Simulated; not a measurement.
# BaTiO3: symmetry broken, then relaxed, part 3 of 4

The task, for BaTiO3: disturb the structure and relax it again and break the symmetry and see whether a relaxation comes back.

DFT PBE, scalar-relativistic, plane waves, PAW. The steps go on from the part before.

### Step 11. Relaxation of the disturbed structure

The input, input.yaml:

```yaml
crystal:
  lattice:
    - [3.1437042536, -5.2016703973, 0.1247450174]
    - [5.9513617901, -0.1940166625, 0.056182912]
    - [3.0779270844, -1.8904137597, 4.6797967232]
  atoms:
    - { symbol: Ba, position: [1.0465417003, 0.9935367067, 0.0216407026] }
    - { symbol: Ba, position: [0.4180896853, 0.5169135976, 0.5063385857] }
    - { symbol: Ti, position: [0.7691190349, 0.694079106, 0.7849730199] }
    - { symbol: Ti, position: [0.2752416612, 0.2455678415, 0.2604262711] }
    - { symbol: O, position: [0.0105023159, 0.5204137005, 0.9671419733] }
    - { symbol: O, position: [0.5020700964, 0.0392051586, 0.4522316141] }
    - { symbol: O, position: [0.5161613139, 0.4973583417, 0.9960345337] }
    - { symbol: O, position: [0.0225176584, -0.0072652869, 0.4975281514] }
    - { symbol: O, position: [0.492452925, -2.03616e-05, 0.9516923424] }
    - { symbol: O, position: [-0.0313963914, 0.5215111958, 0.4980928059] }
basis:
  ecutwfc: 420
kpoints:
  mp_grid: { grid: [6, 6, 6] }
hamiltonian:
  xc: pbe
scf:
  occupations: { method: gaussian, width: 0.05 }
output:
  forces: true
  stress: true
  eigenvalues: true
relax:
  adjacent_minimum: "off"
  f_tol: 0.01
  max_steps: 80
  cell: { stress_tol: 0.1 }
```

Started as:

```
$ dft run input.yaml --threads 2 --pin off --max-ram 5120MiB --backend cpu --events-out ev --progress --plain --runs-dir out
```

The program printed:

```text
Warning: RAYON_NUM_THREADS=2 ignored (pool sized by the plan → 2); use --threads N
Engine: dft, aarch64-unknown-linux-gnu
Pseudopotentials: kind: paw
Pseudopotential: Ba, paw, valence charge 10, recommended cutoff 420 eV (normal), Ba.paw
Pseudopotential: Ti, paw, valence charge 12, recommended cutoff 420 eV (normal), Ti.paw
Pseudopotential: O, paw, valence charge 6, recommended cutoff 420 eV (normal), O.paw
Functional definition: PBE
  parameter kappa = 0.804
  parameter beta = 0.06672455060314922
  exchange = pbe_x(kappa = kappa, mu = beta*pi^2/3)
  correlation = pbe_c(beta = beta)
Crystal: 10 atoms, lattice volume = 140.124 Å³
Basis set: ecut = 420 eV, 2745 PW (Γ), exchange–correlation on 90×80×80 points (8 copies of the dense FFT grid, shifted against one another)
Bands: 50, of which v1, the nominal top of the filled ones, is band 40 counted from 1 (39 counted from 0)
Symmetry: 1 space group operations
Space group: P1 (ITA 1), of the structure as read, at distance tolerance 5.2e-5 Å
k-points: 112 of 216 (time reversal used)
Non-local potential: Ba, projectors of the file, l = 0: 3, l = 1: 2, l = 2: 2, l = 3: 2
Non-local potential: Ti, projectors of the file, l = 0: 3, l = 1: 2, l = 2: 3, l = 3: 1
Non-local potential: O, projectors of the file, l = 0: 2, l = 1: 2, l = 2: 1
PAW form: soft (Blöchl's): semilocal exchange-correlation on the pseudo side does not see the compensation charge
PAW one-centre angular grid: Ba, 194 points (default); XC on 64 Gauss nodes
PAW one-centre angular grid: Ti, 590 points (default); XC on 64 Gauss nodes
PAW one-centre angular grid: O, 110 points (default); XC on 64 Gauss nodes
Initial density: superposition of atomic densities (neutral atoms: chi_scale 0, normalization atom), corrected by the library's trained network
Initial wavefunctions: pseudopotential atomic-orbital guess
Functional: x = pbe(κ = 0.804, μ = 0.2195149727645171), c = pbe(β = 0.06672455060314922)
SCF iter   1: F=—  HF=-20317.057537 eV  |F-HF|=—  |Δ(HF+E_count)|=         —  Δρ=2.48e-3  dr2=7.76e-3  ethr=1.77e-3  ⟨swp⟩=7.6  Hψ=25219  notcnv=0  defer=4
preconditioner: auto → Resta (q_TF=auto, 2.485 Å⁻¹)  ε∞=5.6  [insulator: Δε(μ)=1.708 eV  Ē_g=11.701 eV  σ=0.050 eV  W_gap=1.00  n_scr=30 (ndim 8)  ℏωp=25.1 eV  f_vac=0.008  D(μ)=0.00/eV (n_scr^D=0)  ε∞_Penn≈5.6]
SCF iter   2: F=—  HF=-20317.056904 eV  |F-HF|=—  |Δ(HF+E_count)|=   6.33e-4  Δρ=1.11e-3  dr2=1.68e-3  ethr=9.70e-6  ⟨swp⟩=2.0  Hψ=10953  notcnv=0  defer=18
SCF iter   3: F=—  HF=-20317.057216 eV  |F-HF|=—  |Δ(HF+E_count)|=   3.11e-4  Δρ=3.63e-4  dr2=2.33e-4  ethr=2.10e-6  ⟨swp⟩=2.1  Hψ=7589  notcnv=0  defer=18
SCF iter   4: F=—  HF=-20317.057218 eV  |F-HF|=—  |Δ(HF+E_count)|=   1.86e-6  Δρ=9.78e-5  dr2=2.17e-5  ethr=2.91e-7  ⟨swp⟩=2.2  Hψ=8014  notcnv=0  defer=18
SCF iter   5: F=—  HF=-20317.057375 eV  |F-HF|=—  |Δ(HF+E_count)|=   1.57e-4  Δρ=3.89e-5  dr2=2.44e-6  ethr=2.71e-8  ⟨swp⟩=2.0  Hψ=9308  notcnv=0  defer=18
SCF iter   6: F=—  HF=-20317.057376 eV  |F-HF|=—  |Δ(HF+E_count)|=   6.12e-7  Δρ=9.90e-6  dr2=1.35e-7  ethr=3.05e-9  ⟨swp⟩=2.0  Hψ=8407  notcnv=0  defer=18
SCF iter   7: F=-20317.057376 eV  HF=-20317.057376 eV  |F-HF|=5.57e-10  |Δ(HF+E_count)|=   6.74e-8  Δρ=3.60e-6  dr2=1.75e-8  ethr=1.25e-10  ⟨swp⟩=10.4  Hψ=23458  notcnv=0
SCF 1 converged in 7 iterations: F = -20317.057376 eV  dr2 = 1.75e-8
relax step   1: F+E_penalty+E_count = -20317.05737557 eV  Δ(F+E_penalty+E_count) = +0.000e0 eV  max|allowed force component| = 3.275e0 eV/Å  Δτ_max = 0.0000 Å  P = +0.763 GPa  Ω = 140.124 Å³  (7 SCF iters, dr2 threshold 1.00e-7 eV, accepted)
Crystal: 10 atoms, lattice volume = 139.714 Å³
Basis set: ecut = 420 eV, 2743 PW (Γ), exchange–correlation on 90×80×80 points (8 copies of the dense FFT grid, shifted against one another)
Initial density: handed on by an earlier stage of this run
Initial wavefunctions: those handed on with the density
iter 1 solved again at ethr=4.91e-4 eV; its pass at ethr=3.10e-3 eV (dr2=3.93e-1 eV) is discarded
SCF iter   1: F=—  HF=-20318.426239 eV  |F-HF|=—  |Δ(HF+E_count)|=         —  Δρ=1.15e-2  dr2=3.97e-1  ethr=4.91e-4  ⟨swp⟩=1.1  Hψ=31767  notcnv=0
preconditioner: auto → Resta (q_TF=auto, 2.486 Å⁻¹)  ε∞=5.6  [insulator: Δε(μ)=1.953 eV  Ē_g=11.781 eV  σ=0.050 eV  W_gap=1.00  n_scr=30 (ndim 8)  ℏωp=25.1 eV  f_vac=0.003  D(μ)=0.00/eV (n_scr^D=0)  ε∞_Penn≈5.6]
SCF iter   2: F=—  HF=-20318.338287 eV  |F-HF|=—  |Δ(HF+E_count)|=   8.80e-2  Δρ=5.99e-3  dr2=1.25e-1  ethr=4.91e-4  ⟨swp⟩=2.8  Hψ=9091  notcnv=0
SCF iter   3: F=—  HF=-20318.299618 eV  |F-HF|=—  |Δ(HF+E_count)|=   3.87e-2  Δρ=1.15e-3  dr2=2.24e-3  ethr=1.56e-4  ⟨swp⟩=2.9  Hψ=9963  notcnv=0
SCF iter   4: F=—  HF=-20318.299476 eV  |F-HF|=—  |Δ(HF+E_count)|=   1.42e-4  Δρ=4.47e-4  dr2=2.89e-4  ethr=2.80e-6  ⟨swp⟩=2.0  Hψ=10095  notcnv=0
SCF iter   5: F=—  HF=-20318.299713 eV  |F-HF|=—  |Δ(HF+E_count)|=   2.37e-4  Δρ=1.08e-4  dr2=1.69e-5  ethr=3.62e-7  ⟨swp⟩=2.0  Hψ=10048  notcnv=0
SCF iter   6: F=—  HF=-20318.299726 eV  |F-HF|=—  |Δ(HF+E_count)|=   1.32e-5  Δρ=5.24e-5  dr2=2.66e-6  ethr=2.11e-8  ⟨swp⟩=2.0  Hψ=9675  notcnv=0
SCF iter   7: F=-20318.299727 eV  HF=-20318.299727 eV  |F-HF|=1.35e-7  |Δ(HF+E_count)|=   1.13e-6  Δρ=1.01e-5  dr2=1.61e-7  ethr=1.25e-9  ⟨swp⟩=8.8  Hψ=26473  notcnv=0
SCF 2 converged in 7 iterations: F = -20318.299727 eV  dr2 = 1.61e-7
relax step   2: F+E_penalty+E_count = -20318.29972718 eV  Δ(F+E_penalty+E_count) = -1.242e0 eV  max|allowed force component| = 1.559e0 eV/Å  Δτ_max = 0.1949 Å  P = -2.206 GPa  Ω = 139.714 Å³  energy of the carried Pulay correction = +1.295e-3 eV  (7 SCF iters, dr2 threshold 1.00e-6 eV, accepted)
Crystal: 10 atoms, lattice volume = 135.777 Å³
Basis set: ecut = 420 eV, 2675 PW (Γ), exchange–correlation on 90×80×80 points (8 copies of the dense FFT grid, shifted against one another)
iter 1 solved again at ethr=5.98e-4 eV; its pass at ethr=3.10e-3 eV (dr2=4.78e-1 eV) is discarded
SCF iter   1: F=—  HF=-20319.273572 eV  |F-HF|=—  |Δ(HF+E_count)|=         —  Δρ=1.43e-2  dr2=4.81e-1  ethr=5.98e-4  ⟨swp⟩=1.1  Hψ=34696  notcnv=0
preconditioner: auto → Resta (q_TF=auto, 2.498 Å⁻¹)  ε∞=5.5  [insulator: Δε(μ)=2.071 eV  Ē_g=11.961 eV  σ=0.050 eV  W_gap=1.00  n_scr=28 (ndim 8)  ℏωp=25.5 eV  f_vac=0.000  D(μ)=0.00/eV (n_scr^D=0)  ε∞_Penn≈5.5]
SCF iter   2: F=—  HF=-20319.174214 eV  |F-HF|=—  |Δ(HF+E_count)|=   9.94e-2  Δρ=7.65e-3  dr2=1.53e-1  ethr=5.98e-4  ⟨swp⟩=3.0  Hψ=11159  notcnv=0
SCF iter   3: F=—  HF=-20319.129368 eV  |F-HF|=—  |Δ(HF+E_count)|=   4.48e-2  Δρ=1.26e-3  dr2=2.80e-3  ethr=1.92e-4  ⟨swp⟩=3.4  Hψ=9860  notcnv=0  defer=6
SCF iter   4: F=—  HF=-20319.129334 eV  |F-HF|=—  |Δ(HF+E_count)|=   3.42e-5  Δρ=4.58e-4  dr2=2.86e-4  ethr=3.49e-6  ⟨swp⟩=2.0  Hψ=10150  notcnv=0  defer=6
SCF iter   5: F=—  HF=-20319.129598 eV  |F-HF|=—  |Δ(HF+E_count)|=   2.64e-4  Δρ=9.50e-5  dr2=1.08e-5  ethr=3.58e-7  ⟨swp⟩=2.0  Hψ=10003  notcnv=0  defer=6
SCF iter   6: F=-20319.129612 eV  HF=-20319.129612 eV  |F-HF|=3.30e-7  |Δ(HF+E_count)|=   1.45e-5  Δρ=2.79e-5  dr2=8.51e-7  ethr=1.25e-9  ⟨swp⟩=11.2  Hψ=34980  notcnv=0
SCF 3 converged in 6 iterations: F = -20319.129612 eV  dr2 = 8.51e-7
relax step   3: F+E_penalty+E_count = -20319.12961246 eV  Δ(F+E_penalty+E_count) = -8.299e-1 eV  max|allowed force component| = 5.274e-1 eV/Å  Δτ_max = 0.2000 Å  P = -1.678 GPa  Ω = 135.777 Å³  energy of the carried Pulay correction = +1.395e-2 eV  (6 SCF iters, dr2 threshold 1.00e-6 eV, accepted)
[... 11 lines left out ...]
relax step   4: F+E_penalty+E_count = -20319.26457517 eV  Δ(F+E_penalty+E_count) = -1.350e-1 eV  max|allowed force component| = 8.757e-2 eV/Å  Δτ_max = 0.1139 Å  P = +0.181 GPa  Ω = 134.421 Å³  energy of the carried Pulay correction = +1.840e-2 eV  (6 SCF iters, dr2 threshold 1.00e-6 eV, accepted)
[... 10 lines left out ...]
relax step   5: F+E_penalty+E_count = -20319.27068052 eV  Δ(F+E_penalty+E_count) = -6.105e-3 eV  max|allowed force component| = 2.980e-2 eV/Å  Δτ_max = 0.0359 Å  P = +0.259 GPa  Ω = 133.583 Å³  energy of the carried Pulay correction = +2.116e-2 eV  (6 SCF iters, dr2 threshold 4.79e-7 eV, accepted)
[... 11 lines left out ...]
relax step   6: F+E_penalty+E_count = -20319.27002117 eV  Δ(F+E_penalty+E_count) = +6.593e-4 eV  max|allowed force component| = 3.553e-2 eV/Å  Δτ_max = 0.0304 Å  P = +0.072 GPa  Ω = 134.068 Å³  energy of the carried Pulay correction = +1.956e-2 eV  (6 SCF iters, dr2 threshold 3.84e-7 eV, accepted)
[... 12 lines left out ...]
relax step   7: F+E_penalty+E_count = -20319.27066030 eV  Δ(F+E_penalty+E_count) = -6.391e-4 eV  max|allowed force component| = 1.256e-3 eV/Å  Δτ_max = 0.0078 Å  P = +0.008 GPa  Ω = 133.992 Å³  energy of the carried Pulay correction = +1.981e-2 eV  (6 SCF iters, dr2 threshold 7.89e-8 eV, accepted)
[... 12 lines left out ...]
relax step   8: F+E_penalty+E_count = -20319.26424026 eV  Δ(F+E_penalty+E_count) = +6.420e-3 eV  max|allowed force component| = 1.400e-3 eV/Å  Δτ_max = 0.0000 Å  P = -0.110 GPa  Ω = 133.992 Å³  stress off target by 3.44e-1 GPa  SCF on the basis re-selected at this cell (its energy is not comparable with the rows above)  (6 SCF iters)
[... 14 lines left out ...]
relax step   9: F+E_penalty+E_count = -20319.26502749 eV  Δ(F+E_penalty+E_count) = -7.872e-4 eV  max|allowed force component| = 1.461e-3 eV/Å  Δτ_max = 0.0056 Å  P = +0.001 GPa  Ω = 133.860 Å³  energy of the carried Pulay correction = +4.305e-4 eV  (6 SCF iters, dr2 threshold 2.96e-7 eV, accepted)
iter 1 solved again at ethr=1.16e-7 eV; its pass at ethr=3.10e-3 eV (dr2=9.30e-5 eV) is discarded
SCF iter   1: F=—  HF=-20319.264619 eV  |F-HF|=—  |Δ(HF+E_count)|=         —  Δρ=5.23e-5  dr2=1.47e-7  ethr=1.16e-7  ⟨swp⟩=3.0  Hψ=40105  notcnv=0
preconditioner: auto → Resta (q_TF=auto, 2.504 Å⁻¹)  ε∞=5.6  [insulator: Δε(μ)=2.614 eV  Ē_g=12.006 eV  σ=0.050 eV  W_gap=1.00  n_scr=26 (ndim 8)  ℏωp=25.7 eV  f_vac=0.000  D(μ)=0.00/eV (n_scr^D=0)  ε∞_Penn≈5.6]
SCF iter   2: F=—  HF=-20319.264628 eV  |F-HF|=—  |Δ(HF+E_count)|=   8.24e-6  Δρ=2.65e-5  dr2=3.55e-8  ethr=1.83e-10  ⟨swp⟩=2.8  Hψ=10457  notcnv=0
SCF iter   3: F=—  HF=-20319.264635 eV  |F-HF|=—  |Δ(HF+E_count)|=   7.31e-6  Δρ=1.78e-6  dr2=6.43e-10  ethr=4.43e-11  ⟨swp⟩=2.0  Hψ=9219  notcnv=0
iter 4 did not close the SCF: its close was put off for the readings that it lacked (scf_convergence_deferred on its scf_iter line)
SCF iter   4: F=-20319.264635 eV  HF=-20319.264635 eV  |F-HF|=1.60e-10  |Δ(HF+E_count)|=   2.20e-8  Δρ=2.96e-7  dr2=5.24e-11  ethr=1.00e-12  ⟨swp⟩=2.0  Hψ=9960  notcnv=0
iter 5 did not close the SCF: its close was put off for the readings that it lacked (scf_convergence_deferred on its scf_iter line)
SCF iter   5: F=-20319.264635 eV  HF=-20319.264635 eV  |F-HF|=0.00e0  |Δ(HF+E_count)|=  1.67e-10  Δρ=6.81e-8  dr2=6.38e-12  ethr=1.00e-12  ⟨swp⟩=1.0  Hψ=5600  notcnv=0
iter 6 did not close the SCF: its close was put off for the readings that it lacked (scf_convergence_deferred on its scf_iter line)
SCF iter   6: F=-20319.264635 eV  HF=-20319.264635 eV  |F-HF|=7.28e-12  |Δ(HF+E_count)|=  3.64e-12  Δρ=1.84e-8  dr2=5.65e-13  ethr=1.00e-12  ⟨swp⟩=1.0  Hψ=5600  notcnv=0
iter 7 did not close the SCF: its close was put off for the readings that it lacked (scf_convergence_deferred on its scf_iter line)
SCF iter   7: F=-20319.264635 eV  HF=-20319.264635 eV  |F-HF|=3.64e-12  |Δ(HF+E_count)|=  1.09e-11  Δρ=7.44e-9  dr2=4.69e-14  ethr=1.00e-12  ⟨swp⟩=1.0  Hψ=5600  notcnv=0
SCF iter   8: F=-20319.264635 eV  HF=-20319.264635 eV  |F-HF|=3.64e-12  |Δ(HF+E_count)|=  3.64e-12  Δρ=1.65e-9  dr2=3.51e-15  ethr=1.00e-12  ⟨swp⟩=3.6  Hψ=13954  notcnv=0
SCF 10 converged in 8 iterations: F = -20319.264635 eV  dr2 = 3.51e-15
relax step  10: F+E_penalty+E_count = -20319.26463493 eV  Δ(F+E_penalty+E_count) = +3.926e-4 eV  max|allowed force component| = 1.521e-3 eV/Å  Δτ_max = 0.0000 Å  P = -0.003 GPa  Ω = 133.860 Å³  stress off target by 2.74e-2 GPa  SCF on the basis re-selected at this cell (its energy is not comparable with the rows above)  (8 SCF iters)
basis re-selected at this cell: Δ(F+E_penalty+E_count) = +3.926e-4 eV, ΔP = -0.004 GPa vs the last step (what re-selecting the basis moved, of the pressure what is left beyond the Pulay correction that the steps carried, after the strain that the cell walked since its last selection, with what the two solves' SCF thresholds leave and, on support functions, any second-order correction that the steps lacked; it is no measure of the basis error at this ecutwfc). This SCF's stress stands 2.74e-2 GPa from its target on what of the cell is left free (relax.cell.stress_tol is 1.00e-1 GPa) and its largest allowed force component is 1.52e-3 eV/Å (relax.f_tol is 1.00e-2 eV/Å): within both
SCF converged after 8 iterations
Free energy (F): -20319.264635 eV
Harris-Foulkes:  -20319.264635 eV  (|F-HF|=3.64e-12)
Internal energy: -20319.264635 eV  (E = F + TS)
E sigma→0 (E₀):  -20319.264635 eV
Fermi energy:    10.943651 eV
--- Per-component energies (eV) ---
  E_band       = -325.680143
  E_kinetic    = 1937.337487
  E_local      = -4366.111955  (includes V_loc(G=0)·N_el)
  E_nonlocal   = 407.836859
  E_hartree    = 1702.267422
  E_xc         = -981.683652
  E_vxc        = -1090.486283  (∫ρ·V_xc dr)
  E_paw        = -13489.503103  (= ΣΔE_a)
  E_vpaw       = -618.805852  (= ΣTr[D̂ρ^β])
  E_aug_tail   = 0.014757  (compensation charges beyond the density's cutoff)
  E_ewald      = -5529.422450
  E_smearing   = -0.000000  (= −TS)
  E_closure    = 0.000000  (closes the sum)
  Σ components = -20319.264635   (vs F -20319.264635, Δ=0.00e0)
--- Forces (eV/Å), atoms counted from 1 ---
  atom   1  Ba    -0.00009178    -0.00007868    -0.00041331
  atom   2  Ba     0.00027616    -0.00008820    -0.00070840
  atom   3  Ti    -0.00082819     0.00152130     0.00061835
  atom   4  Ti     0.00036817     0.00085873     0.00085741
  atom   5  O      0.00002627    -0.00143706    -0.00008396
  atom   6  O      0.00012059    -0.00136123     0.00004838
  atom   7  O     -0.00013295     0.00000665    -0.00043623
  atom   8  O     -0.00074082     0.00050477     0.00004636
  atom   9  O      0.00057726     0.00010425    -0.00002575
  atom  10  O      0.00042526    -0.00003054     0.00009729
  max |Σ_I F_I| component: 1.59e-7 eV/Å
--- Stress (GPa, compression-positive) ---
        0.007023       0.001447       0.005959
        0.001447      -0.007983       0.019387
        0.005959       0.019387      -0.007449
  P = ⅓ Tr σ = -0.0028 GPa (-0.028 kbar)
--- Band table (eV; the first three rows and the last of 112) ---
  k-point 0: bands = ["-46.5680", "-46.5660", "-22.8770", "-22.8725", "-22.8700", "-22.8400", "-22.8341", "-22.8317", "-15.0995", "-14.8852", "-7.0251", "-6.3664", "-6.3599", "-6.2232", "-6.1987", "-6.1918", "-0.8961", "-0.8906", "-0.8734", "-0.2755", "-0.2707", "-0.2693", "5.4870", "6.2117", "6.2163", "7.3048", "7.3124", "7.3719", "7.4768", "7.4819", "7.4835", "8.2714", "8.2787", "8.6298", "8.9782", "9.1265", "9.1287", "9.5929", "9.6038", "9.6369", "12.2505", "12.2765", "12.4529", "13.8423", "14.0548", "14.0649", "14.1851", "14.1894", "14.7884", "14.8215"]
  k-point 1: bands = ["-46.5679", "-46.5661", "-22.8745", "-22.8700", "-22.8676", "-22.8425", "-22.8368", "-22.8345", "-15.0814", "-14.8968", "-7.0176", "-6.3630", "-6.3563", "-6.3319", "-6.2196", "-6.2114", "-0.8178", "-0.8105", "-0.6825", "-0.2715", "-0.2691", "-0.1730", "5.6375", "6.2936", "6.2981", "7.1527", "7.2504", "7.2956", "7.3028", "7.4094", "7.4127", "8.0327", "8.0389", "8.6434", "8.6910", "9.0516", "9.0599", "9.4246", "9.4394", "9.5593", "12.4054", "12.4216", "12.5316", "13.7622", "13.9428", "13.9525", "14.4304", "14.4327", "15.1456", "15.1777"]
  k-point 2: bands = ["-46.5675", "-46.5665", "-22.8679", "-22.8630", "-22.8609", "-22.8494", "-22.8439", "-22.8418", "-15.0352", "-14.9297", "-6.9655", "-6.5799", "-6.3482", "-6.3408", "-6.2662", "-6.2579", "-0.6260", "-0.6190", "-0.3012", "-0.2999", "-0.2620", "0.0173", "5.9887", "6.5174", "6.5222", "6.7106", "6.8495", "7.1720", "7.1748", "7.2959", "7.3036", "7.6394", "7.6427", "7.9064", "8.8607", "8.9077", "8.9228", "9.0993", "9.1162", "9.3622", "12.7674", "12.7707", "12.8031", "13.5327", "13.6347", "13.6429", "15.0197", "15.0324", "16.0168", "16.0442"]
  k-point 111: bands = ["-46.5670", "-46.5670", "-22.8591", "-22.8590", "-22.8542", "-22.8541", "-22.8506", "-22.8505", "-14.9780", "-14.9780", "-6.8198", "-6.8196", "-6.3201", "-6.3199", "-6.3106", "-6.3104", "-0.4212", "-0.4211", "-0.4142", "-0.4142", "0.0610", "0.0611", "6.1604", "6.1606", "6.6059", "6.6060", "6.8417", "6.8419", "7.2909", "7.2911", "7.3982", "7.3985", "7.5741", "7.5741", "8.9035", "8.9037", "9.0382", "9.0384", "9.0580", "9.0582", "12.9238", "12.9238", "13.2395", "13.2396", "13.2613", "13.2613", "15.7125", "15.7126", "15.7836", "15.7839"]
--- Relaxed structure (8 steps of the walk, 8 accepted, 2 SCFs on fresh bases) ---
  F+E_penalty+E_count = -20319.26463493 eV   max|allowed force component| = 1.521e-3 eV/Å   (the final SCF, on the basis selected at the relaxed cell)
  cell:  # Å, volume = 133.8598 Å³
    - [2.861580151106996, -4.9641284436320365, 0.006680642114196236]
    - [5.721835075841457, -0.0012032608086115935, -0.0017515012931224733]
    - [2.8595302740545585, -1.6620761177172556, 4.714947337658174]
  atoms:
    - { symbol: Ba, position: [0.998014942346439, 0.9971513531129828, 0.0075004285217627935] }
    - { symbol: Ba, position: [0.49801182933912524, 0.49714022355844756, 0.5075087411439548] }
    - { symbol: Ti, position: [0.741330183375321, 0.7397445420204158, 0.7788416560656658] }
    - { symbol: Ti, position: [0.24132755899716812, 0.23974280723402383, 0.27883750645099276] }
    - { symbol: O, position: [-0.0003332684793149743, 0.5116019342839173, 0.9771814063770728] }
    - { symbol: O, position: [0.4996713313773906, 0.011604162976866617, 0.47717401809608756] }
    - { symbol: O, position: [0.510883202760164, 0.5111371137213111, 0.9772600689903209] }
    - { symbol: O, position: [0.010892943954769946, 0.011135322863819436, 0.47725830219846177] }
    - { symbol: O, position: [0.5107518160748445, 0.0010193689222643965, 0.9772702404825945] }
    - { symbol: O, position: [0.010749460154091811, 0.5010231712059503, 0.47726763177308545] }
```

Run time: 8.3 min. Hardware: 2 threads of Arm Neoverse V1, shared host; peak memory 0.84 GiB.

Relaxation path:

| step | E - E(step 1) (eV/cell) | largest force component (eV/Å) | pressure (GPa) | volume (Å³) |
| --- | --- | --- | --- | --- |
| 1 | 0.0000 | 3.2754 | 0.76 | 140.12 |
| 2 | -1.2424 | 1.5586 | -2.21 | 139.71 |
| 3 | -2.0722 | 0.5274 | -1.68 | 135.78 |
| 4 | -2.2072 | 0.0876 | 0.18 | 134.42 |
| 5 | -2.2133 | 0.0298 | 0.26 | 133.58 |
| 6 | -2.2126 | 0.0355 | 0.07 | 134.07 |
| 7 | -2.2133 | 0.0013 | 0.01 | 133.99 |
| 8 | -2.2069 | 0.0014 | -0.11 | 133.99 |
| 9 | -2.2077 | 0.0015 | 0.00 | 133.86 |
| 10 | -2.2073 | 0.0015 | 0.00 | 133.86 |

Step 1 is the start. Steps 8, 10 each repeat the geometry before them on a plane-wave basis chosen anew, so the energy can jump there without any move.

|  | before | after | change |
| --- | --- | --- | --- |
| a (Å) | 6.079 | 5.730 | -5.7 % |
| b (Å) | 5.955 | 5.722 | -3.9 % |
| c (Å) | 5.912 | 5.759 | -2.6 % |
| α (°) | 57.44 | 60.24 | +4.9 % |
| β (°) | 56.01 | 60.07 | +7.3 % |
| γ (°) | 56.98 | 60.03 | +5.3 % |
| volume (Å³/atom) | 14.01 | 13.39 | -4.5 % |
| shortest distance (Å) | 1.760 | 1.865 | +5.9 % |
| space group (0.01 Å) | P1 | Cm | changed |

[end of part 3 of 4]
